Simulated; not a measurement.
# TiAu: the cost of one run


## (1) The structure to begin with

Symmetry: Pmma, No. 51, orthorhombic system. Conventional cell: a = 4.615 Å, b = 2.955 Å, c = 4.948 Å, α = 90.00°, β = 90.00°, γ = 90.00°. Ti (site symmetry mm2) is surrounded by 8 Au at 2.83 to 2.90 Å and 4 Ti at 2.91 to 2.96 Å. Around Au (site symmetry mm2) lie 8 Ti at 2.83 to 2.90 Å and 4 Au at 2.89 to 2.96 Å.

Structure file:

```cif
data_structure
_symmetry_space_group_name_H-M 'Pmma'
_symmetry_Int_Tables_number 51
_cell_length_a 4.6151
_cell_length_b 2.9552
_cell_length_c 4.9475
_cell_angle_alpha 90.000
_cell_angle_beta 90.000
_cell_angle_gamma 90.000
_cell_volume 67.48
loop_
_atom_site_label
_atom_site_type_symbol
_atom_site_symmetry_multiplicity
_atom_site_Wyckoff_symbol
_atom_site_fract_x
_atom_site_fract_y
_atom_site_fract_z
_atom_site_occupancy
Ti1 Ti 2 e 0.25000 0.00000 0.82019 1
Au1 Au 2 f 0.25000 0.50000 0.32411 1
```

The moments start at Ti 1.00 μB.

## (2) First run, at the start cell

File input.yaml:

```yaml
crystal:
  lattice:
    - [4.61507137, 0.0, 0.0]
    - [0.0, 2.9551944, 0.0]
    - [0.0, 0.0, 4.947513]
  atoms:
    - { symbol: Ti, position: [0.25, 0.0, 0.82019051], spin: 1.0 }
    - { symbol: Ti, position: [0.75, 0.0, 0.17980949], spin: 1.0 }
    - { symbol: Au, position: [0.25, 0.5, 0.32411048] }
    - { symbol: Au, position: [0.75, 0.5, 0.67588952] }
basis:
  ecutwfc: 420
  ecutrho_ratio: 4
kpoints:
  mp_grid: { grid: [4, 6, 4] }
hamiltonian:
  xc: pbe
scf:
  occupations: { method: gaussian, width: 0.05 }
output:
  forces: true
  stress: true
  eigenvalues: true
  populations: true
magnetization:
  spin_polarized: true
relax:
  f_tol: 0.03
  max_steps: 60
  cell: { stress_tol: 0.3 }
```

Launch:

```bash
$ dft run input.yaml --threads 8 --pin off --max-ram 22528MiB --backend cpu --events-out ev --progress --plain --runs-dir out
```

What time and memory should one allow on 8 threads of Arm Neoverse N1, shared host?

About 15 s, with a peak of 0.57 GiB.
